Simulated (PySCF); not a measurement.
# Ni³⁺: ionisation energy in aug-cc-pwCVTZ

Each state of nickel is computed at each level; their differences give the ionisation energy. How far do the methods differ?

Method: unrestricted determinants in a Gaussian basis, no spin-orbit coupling in the energies. Code: PySCF 2.14.0.

## (1) The system

| Item | Value |
| --- | --- |
| Element | nickel (Z = 28) |
| Basis | aug-cc-pwCVTZ (10s9p7d4f3g, 127 functions) |
| Hamiltonian | no relativity, point nucleus |
| State 1 | Ni³⁺: [Ar] 3d7, high-spin 4F determinant |
| Needed too, but not shown | Ni²⁺ [Ar] 3d8 (3F) |
| Methods | UHF, LDA, PBE, PBE0, r2SCAN, TPSSh, MN15, r2SCAN0, MP2 |
| Core shells frozen in the correlated runs | valence: [Ar]; valence and next inner shell: [Ne]; all electrons: nothing (for Ni³⁺) |

Outer shells as boxes (Hund's rule):

Ni3+ [Ar] 3d7
```
[Ar] core
3d [↑↓][↑↓][↑ ][↑ ][↑ ]
```

The runs were made by one driver on top of PySCF. The scripts below give each run's settings (the driver also hands on starting orbitals that pick excited configurations), and the logs come from the driver's own runs. The driver starts from symmetry-adapted Hartree-Fock orbitals, holds the occupation by maximum overlap and uses a logarithmic radial grid for functionals, so a plain start would take other cycles.

The integrals over 127 functions and the set-up took 10 s of CPU time.

## (2) Ni³⁺, method by method

#### UHF

input.py

```python
from pyscf import gto, scf, dft, mp, cc
import basis_set_exchange as bse
mol = gto.M(atom="Ni 0 0 0", charge=3, spin=3, symmetry="D2h",
            basis=gto.basis.parse(bse.get_basis("aug-cc-pwCVTZ", elements=["Ni"], fmt="nwchem")))
mf = scf.UHF(mol)
mf.irrep_nelec = {'Ag': (5, 4), 'B1g': (1, 1), 'B2g': (1, 0), 'B3g': (1, 0), 'B1u': (2, 2), 'B2u': (2, 2), 'B3u': (2, 2)}
mf.kernel()
```

Log:

```text
damping factor = 0
level_shift factor = 0
DIIS = <class 'pyscf.scf.diis.CDIIS'>
diis_start_cycle = 1
diis_space = 10
diis_damp = 0
SCF conv_tol = 1e-09
SCF conv_tol_grad = None
number electrons alpha = 14  beta = 11
cycle= 1 E= -1504.83088435718  delta_E= -0.00906  |g|= 0.041  |ddm|= 0.0298
cycle= 2 E= -1504.83107324776  delta_E= -0.000189  |g|= 0.00646  |ddm|= 0.00775
cycle= 3 E= -1504.83107899751  delta_E= -5.75e-06  |g|= 0.00094  |ddm|= 0.00324
cycle= 4 E= -1504.83107913802  delta_E= -1.41e-07  |g|= 0.000324  |ddm|= 0.000699
cycle= 5 E= -1504.83107916997  delta_E= -3.19e-08  |g|= 6.72e-05  |ddm|= 0.000334
cycle= 6 E= -1504.83107917179  delta_E= -1.82e-09  |g|= 6.77e-06  |ddm|= 8.32e-05
cycle= 7 E= -1504.8310791718  delta_E= -1.05e-11  |g|= 1.07e-06  |ddm|= 1.02e-05
converged SCF energy = -1504.8310791718  <S^2> = 3.7531735  2S+1 = 4.0015865
```

CPU time 8.6 s on a shared host, the integrals not counted.

Orbital energies by shell (radii are means over both spins):

```csv
shell,electrons,mean orbital energy (eV),spread (eV),rms radius (bohr)
1s α,1,-8356.6,0,0.0635
1s β,1,-8356.6,0,0.0635
2s α,1,-1074.0,0,0.268
2s β,1,-1070.7,0,0.268
2p α,3,-938.57,0,0.239
2p β,3,-935.34,0,0.239
3s α,1,-176.47,0,0.798
3s β,1,-168.04,0,0.798
3p α,3,-133.32,0,0.839
3p β,3,-123.17,0,0.839
3d α,5,-60.592,1.635,0.983
3d β,2,-56.549,0,0.983
```

⟨S²⟩ = 3.753, ⟨L²⟩ = 12.03.

Spin-orbit constants on these orbitals (cm⁻¹; bare nucleus, screened nucleus, mean field): 3d 1289, 828.4, n/a. To first order in LS coupling the lowest level has J = 9/2 and lies 0.154 eV below the centre of the term.

#### LDA

input.py differs from the last one in:

```diff
@@ -4,3 +4,3 @@
             basis=gto.basis.parse(bse.get_basis("aug-cc-pwCVTZ", elements=["Ni"], fmt="nwchem")))
-mf = scf.UHF(mol)
+mf = dft.UKS(mol, xc="LDA,VWN")
 mf.irrep_nelec = {'Ag': (5, 4), 'B1g': (1, 1), 'B2g': (1, 0), 'B3g': (1, 0), 'B1u': (2, 2), 'B2u': (2, 2), 'B3u': (2, 2)}
```

Log:

```text
damping factor = 0
level_shift factor = 0
DIIS = <class 'pyscf.scf.diis.CDIIS'>
diis_start_cycle = 1
diis_space = 10
diis_damp = 0
SCF conv_tol = 1e-09
SCF conv_tol_grad = None
number electrons alpha = 14  beta = 11
XC functionals = LDA,VWN
    P. A. M. Dirac.,  Math. Proc. Cambridge Philos. Soc. 26, 376 (1930)
    F. Bloch.,  Z. Phys. 57, 545 (1929)
    S. H. Vosko, L. Wilk, and M. Nusair.,  Can. J. Phys. 58, 1200 (1980)
cycle= 1 E= -1503.29271163353  delta_E= -0.0257  |g|= 0.0825  |ddm|= 0.42
cycle= 2 E= -1503.29216084771  delta_E= 0.000551  |g|= 0.119  |ddm|= 0.109
cycle= 3 E= -1503.29376047347  delta_E= -0.0016  |g|= 0.00684  |ddm|= 0.0561
cycle= 4 E= -1503.29376777422  delta_E= -7.3e-06  |g|= 0.000701  |ddm|= 0.00459
cycle= 5 E= -1503.29376783512  delta_E= -6.09e-08  |g|= 1.42e-05  |ddm|= 0.000388
cycle= 6 E= -1503.29376783517  delta_E= -4.82e-11  |g|= 1.33e-07  |ddm|= 2.2e-05
converged SCF energy = -1503.29376783517  <S^2> = 3.7508768  2S+1 = 4.0004384
```

CPU time 2.8 s on a shared host, the integrals not counted.

#### PBE

input.py differs from the last one in:

```diff
@@ -4,3 +4,3 @@
             basis=gto.basis.parse(bse.get_basis("aug-cc-pwCVTZ", elements=["Ni"], fmt="nwchem")))
-mf = dft.UKS(mol, xc="LDA,VWN")
+mf = dft.UKS(mol, xc="PBE")
 mf.irrep_nelec = {'Ag': (5, 4), 'B1g': (1, 1), 'B2g': (1, 0), 'B3g': (1, 0), 'B1u': (2, 2), 'B2u': (2, 2), 'B3u': (2, 2)}
```

Log:

```text
damping factor = 0
level_shift factor = 0
DIIS = <class 'pyscf.scf.diis.CDIIS'>
diis_start_cycle = 1
diis_space = 10
diis_damp = 0
SCF conv_tol = 1e-09
SCF conv_tol_grad = None
number electrons alpha = 14  beta = 11
XC functionals = PBE
    J. P. Perdew, K. Burke, and M. Ernzerhof.,  Phys. Rev. Lett. 77, 3865 (1996)
    J. P. Perdew, K. Burke, and M. Ernzerhof.,  Phys. Rev. Lett. 78, 1396 (1997)
    J. P. Perdew, K. Burke, and M. Ernzerhof.,  Phys. Rev. Lett. 77, 3865 (1996)
    J. P. Perdew, K. Burke, and M. Ernzerhof.,  Phys. Rev. Lett. 78, 1396 (1997)
cycle= 1 E= -1505.75823240111  delta_E= -0.0175  |g|= 0.064  |ddm|= 0.483
cycle= 2 E= -1505.75791555756  delta_E= 0.000317  |g|= 0.0947  |ddm|= 0.0899
cycle= 3 E= -1505.7589608528  delta_E= -0.00105  |g|= 0.00758  |ddm|= 0.0433
cycle= 4 E= -1505.75896973256  delta_E= -8.88e-06  |g|= 0.000191  |ddm|= 0.00465
cycle= 5 E= -1505.75896973662  delta_E= -4.06e-09  |g|= 3.31e-05  |ddm|= 0.000202
cycle= 6 E= -1505.75896973681  delta_E= -1.85e-10  |g|= 5.84e-07  |ddm|= 3.62e-05
converged SCF energy = -1505.75896973681  <S^2> = 3.7508445  2S+1 = 4.0004222
```

It used 5 s of CPU time after the integrals (shared host).

#### PBE0

input.py differs from the last one in:

```diff
@@ -4,3 +4,3 @@
             basis=gto.basis.parse(bse.get_basis("aug-cc-pwCVTZ", elements=["Ni"], fmt="nwchem")))
-mf = dft.UKS(mol, xc="PBE")
+mf = dft.UKS(mol, xc="PBE0")
 mf.irrep_nelec = {'Ag': (5, 4), 'B1g': (1, 1), 'B2g': (1, 0), 'B3g': (1, 0), 'B1u': (2, 2), 'B2u': (2, 2), 'B3u': (2, 2)}
```

Log:

```text
damping factor = 0
level_shift factor = 0
DIIS = <class 'pyscf.scf.diis.CDIIS'>
diis_start_cycle = 1
diis_space = 10
diis_damp = 0
SCF conv_tol = 1e-09
SCF conv_tol_grad = None
number electrons alpha = 14  beta = 11
XC functionals = PBE0
    C. Adamo and V. Barone.,  J. Chem. Phys. 110, 6158 (1999)
    M. Ernzerhof and G. E. Scuseria.,  J. Chem. Phys. 110, 5029 (1999)
cycle= 1 E= -1505.81492049698  delta_E= -0.0108  |g|= 0.0282  |ddm|= 0.316
cycle= 2 E= -1505.81494940285  delta_E= -2.89e-05  |g|= 0.0291  |ddm|= 0.0341
cycle= 3 E= -1505.81504518609  delta_E= -9.58e-05  |g|= 0.00187  |ddm|= 0.0155
cycle= 4 E= -1505.81504550384  delta_E= -3.18e-07  |g|= 0.000426  |ddm|= 0.00108
cycle= 5 E= -1505.81504553546  delta_E= -3.16e-08  |g|= 3.4e-05  |ddm|= 0.000349
cycle= 6 E= -1505.81504553581  delta_E= -3.42e-10  |g|= 2.77e-06  |ddm|= 4.62e-05
converged SCF energy = -1505.81504553581  <S^2> = 3.7512133  2S+1 = 4.0006066
```

It used 7.7 s of CPU time after the integrals (shared host).

#### r2SCAN

input.py differs from the last one in:

```diff
@@ -4,3 +4,3 @@
             basis=gto.basis.parse(bse.get_basis("aug-cc-pwCVTZ", elements=["Ni"], fmt="nwchem")))
-mf = dft.UKS(mol, xc="PBE0")
+mf = dft.UKS(mol, xc="R2SCAN")
 mf.irrep_nelec = {'Ag': (5, 4), 'B1g': (1, 1), 'B2g': (1, 0), 'B3g': (1, 0), 'B1u': (2, 2), 'B2u': (2, 2), 'B3u': (2, 2)}
```

Log:

```text
damping factor = 0
level_shift factor = 0
DIIS = <class 'pyscf.scf.diis.CDIIS'>
diis_start_cycle = 1
diis_space = 10
diis_damp = 0
SCF conv_tol = 1e-09
SCF conv_tol_grad = None
number electrons alpha = 14  beta = 11
XC functionals = R2SCAN
    J. W. Furness, A. D. Kaplan, J. Ning, J. P. Perdew, and J. Sun.,  J. Phys. Chem. Lett. 11, 8208-8215 (2020)
    J. W. Furness, A. D. Kaplan, J. Ning, J. P. Perdew, and J. Sun.,  J. Phys. Chem. Lett. 11, 9248-9248 (2020)
    J. W. Furness, A. D. Kaplan, J. Ning, J. P. Perdew, and J. Sun.,  J. Phys. Chem. Lett. 11, 8208-8215 (2020)
    J. W. Furness, A. D. Kaplan, J. Ning, J. P. Perdew, and J. Sun.,  J. Phys. Chem. Lett. 11, 9248-9248 (2020)
cycle= 1 E= -1506.02155299276  delta_E= -0.0107  |g|= 0.0306  |ddm|= 0.334
cycle= 2 E= -1506.02155047758  delta_E= 2.52e-06  |g|= 0.0354  |ddm|= 0.0366
cycle= 3 E= -1506.02169447815  delta_E= -0.000144  |g|= 0.00174  |ddm|= 0.0183
cycle= 4 E= -1506.02169467699  delta_E= -1.99e-07  |g|= 0.000414  |ddm|= 0.000969
cycle= 5 E= -1506.02169470242  delta_E= -2.54e-08  |g|= 2.92e-05  |ddm|= 0.000283
cycle= 6 E= -1506.0216947026  delta_E= -1.82e-10  |g|= 2.73e-06  |ddm|= 3.3e-05
converged SCF energy = -1506.0216947026  <S^2> = 3.7514673  2S+1 = 4.0007336
```

CPU time 10 s on a shared host, the integrals not counted.

#### TPSSh

input.py differs from the last one in:

```diff
@@ -4,3 +4,3 @@
             basis=gto.basis.parse(bse.get_basis("aug-cc-pwCVTZ", elements=["Ni"], fmt="nwchem")))
-mf = dft.UKS(mol, xc="R2SCAN")
+mf = dft.UKS(mol, xc="TPSSH")
 mf.irrep_nelec = {'Ag': (5, 4), 'B1g': (1, 1), 'B2g': (1, 0), 'B3g': (1, 0), 'B1u': (2, 2), 'B2u': (2, 2), 'B3u': (2, 2)}
```

Log:

```text
damping factor = 0
level_shift factor = 0
DIIS = <class 'pyscf.scf.diis.CDIIS'>
diis_start_cycle = 1
diis_space = 10
diis_damp = 0
SCF conv_tol = 1e-09
SCF conv_tol_grad = None
number electrons alpha = 14  beta = 11
XC functionals = TPSSH
    V. N. Staroverov, G. E. Scuseria, J. Tao, and J. P. Perdew.,  J. Chem. Phys. 119, 12129 (2003)
cycle= 1 E= -1506.06386286589  delta_E= -0.0114  |g|= 0.0483  |ddm|= 0.297
cycle= 2 E= -1506.06380177963  delta_E= 6.11e-05  |g|= 0.0616  |ddm|= 0.0616
cycle= 3 E= -1506.06422957678  delta_E= -0.000428  |g|= 0.0032  |ddm|= 0.0299
cycle= 4 E= -1506.06423110427  delta_E= -1.53e-06  |g|= 0.000529  |ddm|= 0.00229
cycle= 5 E= -1506.06423114402  delta_E= -3.98e-08  |g|= 3.41e-05  |ddm|= 0.000354
cycle= 6 E= -1506.06423114424  delta_E= -2.22e-10  |g|= 2.14e-06  |ddm|= 3.71e-05
converged SCF energy = -1506.06423114424  <S^2> = 3.7510835  2S+1 = 4.0005417
```

It used 13 s of CPU time after the integrals (shared host).

#### MN15

input.py differs from the last one in:

```diff
@@ -4,3 +4,3 @@
             basis=gto.basis.parse(bse.get_basis("aug-cc-pwCVTZ", elements=["Ni"], fmt="nwchem")))
-mf = dft.UKS(mol, xc="TPSSH")
+mf = dft.UKS(mol, xc="MN15")
 mf.irrep_nelec = {'Ag': (5, 4), 'B1g': (1, 1), 'B2g': (1, 0), 'B3g': (1, 0), 'B1u': (2, 2), 'B2u': (2, 2), 'B3u': (2, 2)}
```

Log:

```text
damping factor = 0
level_shift factor = 0
DIIS = <class 'pyscf.scf.diis.CDIIS'>
diis_start_cycle = 1
diis_space = 10
diis_damp = 0
SCF conv_tol = 1e-09
SCF conv_tol_grad = None
number electrons alpha = 14  beta = 11
XC functionals = MN15
    H. S. Yu, X. He, S. L. Li, and D. G. Truhlar.,  Chem. Sci. 7, 5032-5051 (2016)
    H. S. Yu, X. He, S. L. Li, and D. G. Truhlar.,  Chem. Sci. 7, 5032-5051 (2016)
cycle= 1 E= -1506.28707090693  delta_E= -0.11  |g|= 0.0988  |ddm|= 0.844
cycle= 2 E= -1506.28748518118  delta_E= -0.000414  |g|= 0.0379  |ddm|= 0.0663
cycle= 3 E= -1506.28754983357  delta_E= -6.47e-05  |g|= 0.0181  |ddm|= 0.0254
cycle= 4 E= -1506.28758286252  delta_E= -3.3e-05  |g|= 0.00135  |ddm|= 0.0105
cycle= 5 E= -1506.28758307454  delta_E= -2.12e-07  |g|= 6.04e-05  |ddm|= 0.000836
cycle= 6 E= -1506.2875830757  delta_E= -1.15e-09  |g|= 4.38e-06  |ddm|= 7.33e-05
cycle= 7 E= -1506.28758307571  delta_E= -9.55e-12  |g|= 3.39e-07  |ddm|= 7.3e-06
converged SCF energy = -1506.28758307571  <S^2> = 3.7515006  2S+1 = 4.0007502
```

CPU time 15 s on a shared host, the integrals not counted.

#### r2SCAN0

input.py differs from the last one in:

```diff
@@ -4,3 +4,3 @@
             basis=gto.basis.parse(bse.get_basis("aug-cc-pwCVTZ", elements=["Ni"], fmt="nwchem")))
-mf = dft.UKS(mol, xc="MN15")
+mf = dft.UKS(mol, xc="HYB_MGGA_XC_R2SCAN0")
 mf.irrep_nelec = {'Ag': (5, 4), 'B1g': (1, 1), 'B2g': (1, 0), 'B3g': (1, 0), 'B1u': (2, 2), 'B2u': (2, 2), 'B3u': (2, 2)}
```

Log:

```text
damping factor = 0
level_shift factor = 0
DIIS = <class 'pyscf.scf.diis.CDIIS'>
diis_start_cycle = 1
diis_space = 10
diis_damp = 0
SCF conv_tol = 1e-09
SCF conv_tol_grad = None
number electrons alpha = 14  beta = 11
XC functionals = HYB_MGGA_XC_R2SCAN0
    M. Bursch, H. Neugebauer, S. Ehlert, and S. Grimme.,  J. Chem. Phys. 156, 134105 (2022)
cycle= 1 E= -1506.01460988966  delta_E= -0.00826  |g|= 0.0216  |ddm|= 0.235
cycle= 2 E= -1506.01465295939  delta_E= -4.31e-05  |g|= 0.00821  |ddm|= 0.0155
cycle= 3 E= -1506.01465705741  delta_E= -4.1e-06  |g|= 0.00633  |ddm|= 0.0078
cycle= 4 E= -1506.01466122776  delta_E= -4.17e-06  |g|= 0.000304  |ddm|= 0.0032
cycle= 5 E= -1506.01466124771  delta_E= -1.99e-08  |g|= 4.1e-05  |ddm|= 0.000271
cycle= 6 E= -1506.01466124829  delta_E= -5.73e-10  |g|= 1.68e-06  |ddm|= 5.53e-05
converged SCF energy = -1506.01466124829  <S^2> = 3.7517422  2S+1 = 4.000871
```

CPU time 13 s on a shared host, the integrals not counted.

#### MP2 (valence)

input.py

```python
from pyscf import gto, scf, dft, mp, cc
import basis_set_exchange as bse
mol = gto.M(atom="Ni 0 0 0", charge=3, spin=3, symmetry="D2h",
            basis=gto.basis.parse(bse.get_basis("aug-cc-pwCVTZ", elements=["Ni"], fmt="nwchem")))
mf = scf.UHF(mol)
mf.irrep_nelec = {'Ag': (5, 4), 'B1g': (1, 1), 'B2g': (1, 0), 'B3g': (1, 0), 'B1u': (2, 2), 'B2u': (2, 2), 'B3u': (2, 2)}
mf.kernel()
mp.UMP2(mf, frozen=9).kernel()
```

This step left no log, only its results.

It used 4.6 s of CPU time after the integrals (shared host).

With 7 electrons correlated, the MP2 correlation energy is -0.19290 hartree (-0.08154 same spin, -0.11136 opposite spin); the SCS form gives -0.16082. Largest pairs of shells: 3d-3d -0.1929.

## (3) Ni³⁺, continued

#### MP2 (valence and next inner shell)

input.py: that of step 2 with these lines changed.

```diff
@@ -7,2 +7,2 @@
 mf.kernel()
-mp.UMP2(mf, frozen=9).kernel()
+mp.UMP2(mf, frozen=5).kernel()
```

The driver printed no log here.

CPU time 5.1 s on a shared host, the integrals not counted.

With 15 electrons correlated, the MP2 correlation energy is -0.61341 hartree (-0.19228 same spin, -0.42113 opposite spin); the SCS form gives -0.56945. Largest pairs of shells: 3p-3d -0.2467, 3d-3d -0.1929, 3p-3p -0.0769, 3s-3d -0.0513, 3s-3p -0.0401.

#### MP2 (all electrons)

input.py differs from the last one in:

```diff
@@ -7,2 +7,2 @@
 mf.kernel()
-mp.UMP2(mf, frozen=5).kernel()
+mp.UMP2(mf, frozen=0).kernel()
```

This step left no log, only its results.

It used 6.3 s of CPU time after the integrals (shared host).

With 25 electrons correlated, the MP2 correlation energy is -0.86263 hartree (-0.27833 same spin, -0.58429 opposite spin); the SCS form gives -0.79393. Largest pairs of shells: 3p-3d -0.2467, 3d-3d -0.1929, 2p-2p -0.1029, 3p-3p -0.0769, 3s-3d -0.0513.

Radial density 4πr²ρ of Ni³⁺ at UHF:

```csv
r (bohr),density,spin density
0.000960,0.164,0.000
0.00161,0.447,0.000
0.00271,1.19,0.000
0.00457,3.03,0.000
0.00768,7.20,0.000
0.0129,15.2,0.000
0.0217,26.5,-0.001
0.0365,33.7,-0.002
0.0615,29.2,-0.001
0.103,28.6,0.027
0.174,38.3,0.270
0.293,22.5,1.340
0.492,17.9,3.176
0.828,16.6,2.928
1.39,3.57,0.862
2.34,0.187,0.055
3.94,0.000805,0.000
```

## (4) Differences of total energies

Ionisation energy: Ni²⁺ [Ar] 3d8 (3F) → Ni³⁺ [Ar] 3d7 (4F).

```csv
method,value (eV),less the reference (eV)
UHF,32.872,-2.328
LDA,36.537,+1.337
PBE,36.070,+0.870
PBE0,35.575,+0.375
r2SCAN,35.715,+0.514
TPSSh,35.491,+0.291
MN15,36.290,+1.090
r2SCAN0,35.364,+0.164
MP2 (valence),35.252,+0.052
SCS-MP2 (valence),35.208,+0.008
MP2 (valence and next inner shell),35.796,+0.596
SCS-MP2 (valence and next inner shell),35.579,+0.379
MP2 (all electrons),35.821,+0.621
SCS-MP2 (all electrons),35.591,+0.390
```

Reference: 35.187 ± 0.019 eV (measured; NIST Atomic Spectra Database, ionization energies). A first-order spin-orbit estimate (lowest level to lowest level, LS coupling) adds -0.013 eV; the last energy column includes it. The calculation is non-relativistic, which matters at this Z. Errors of the correlated levels include the incompleteness of this basis and the frozen core.

The differences also use runs on Ni²⁺ [Ar] 3d8 (3F), which are not shown here.

## (5) What came out

```
               quantity                                                                value
ionisation energy, Ni²⁺  UHF 32.872, MP2 (all electrons) 35.821 eV; reference 35.187 ± 0.019
```

The methods span 3.665 eV, from UHF (32.872) to LDA (36.537). The reference is uncertain or not like for like (spin-orbit coupling or other relativistic terms), so no ranking of close methods is drawn. The basis is finite, and no extrapolation was made.
